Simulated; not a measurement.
# Li on a Mg(100) slab cut from the P6_3/mmc phase: a line through an energy map

Computed with an electronic-structure code (DFT PBE, scalar-relativistic, plane waves, PAW, unless a step's input says otherwise).

**1. The system as given**

Symmetry: Pmm2, No. 25, orthorhombic system. Conventional cell: a = 5.138 Å, b = 6.420 Å, c = 19.164 Å, α = 90.00°, β = 90.00°, γ = 90.00°. Mg (site symmetry mm2) has 8 Mg at 3.17 to 3.29 Å as nearest neighbours. Mg (site symmetry m) is surrounded by 10 Mg at 3.17 to 3.22 Å. Around Mg (site symmetry m) lie 10 Mg at 3.13 to 3.29 Å. Mg (site symmetry mm2) is surrounded by 8 Mg at 3.13 to 3.21 Å. Li (site symmetry mm2) is surrounded by 1 Mg at 2.70 Å.

Structure file:

```
CELL_PARAMETERS angstrom
6.42014 0.00000 0.00000
0.00000 5.13791 0.00000
0.00000 0.00000 19.16448
ATOMIC_POSITIONS crystal
Mg 0.00000 0.75000 0.20872
Mg 0.50000 0.75000 0.20872
Mg 0.25000 0.25000 0.25707
Mg 0.75000 0.25000 0.25707
Mg 0.25000 0.75000 0.35872
Mg 0.75000 0.75000 0.35872
Mg 0.00000 0.25000 0.39993
Mg 0.50000 0.25000 0.39993
Li 0.00000 0.25000 0.54082
```

This is the start of the line's first point, built on a substrate relaxed beforehand with the same method.

**2. The scan**

Atoms count from 1 in the order of the input.

Li is moved over the surface cell; relaxed at each place: the height of the adsorbate's atoms; substrate rigid; the origin of the map has the adsorbate above Mg7.

- position of Li9 along the first surface vector, from above Mg7: 8 values from 0.000 to 0.875, periodic
- position of Li9 along the second surface vector, from above Mg7: 8 values from 0.000 to 0.875, periodic

Relaxed at each point: the height of the adsorbate's atoms; substrate rigid. Points are written as (first, second).

The two vectors of the plane (Å): (3.210, 0.000, 0.000); (0.000, 5.138, 0.000).

**3. The run at (0/8, 0/8) of the map's two axes**

Contents of input.yaml:

```yaml
crystal:
  lattice:
    - [6.4201385733, 0.0, 0.0]
    - [0.0, 5.1379129567, 0.0]
    - [0.0, 0.0, 19.1644777215]
  atoms:
    - { symbol: Mg, position: [0.0, 0.75, 0.2087194892] }
    - { symbol: Mg, position: [0.5, 0.75, 0.2087194892] }
    - { symbol: Mg, position: [0.25, 0.25, 0.2570728644] }
    - { symbol: Mg, position: [0.75, 0.25, 0.2570728644] }
    - { symbol: Mg, position: [0.25, 0.75, 0.3587181854] }
    - { symbol: Mg, position: [0.75, 0.75, 0.3587181854] }
    - { symbol: Mg, position: [0.0, 0.25, 0.3999314687] }
    - { symbol: Mg, position: [0.5, 0.25, 0.3999314687] }
    - { symbol: Li, position: [0.0, 0.25, 0.5408171239] }
basis:
  ecutwfc: 420
kpoints:
  mp_grid: { grid: [4, 5, 1] }
hamiltonian:
  xc: pbe
scf:
  occupations: { method: gaussian, width: 0.1 }
output:
  forces: true
  eigenvalues: true
relax:
  adjacent_minimum: "off"
  f_tol: 0.025
  max_steps: 16
  constraints: [{ sites: [0, 1, 2, 3, 4, 5, 6, 7] }, { sites: [8], fix: xy }]
efield:
  axis: 3
  dipole_correction: true
  ramp_width: 0.04
```

Started as:

```console
$ dft run input.yaml --threads 4 --pin off --max-ram 12288MiB --backend cpu --events-out ev --progress --plain --runs-dir out
```

**Question.** How long does this run take on 4 threads of AMD EPYC 9R45 (Zen 5), shared host, and how much memory does it need?

About 4.7 s, with a peak of 1.1 GiB.
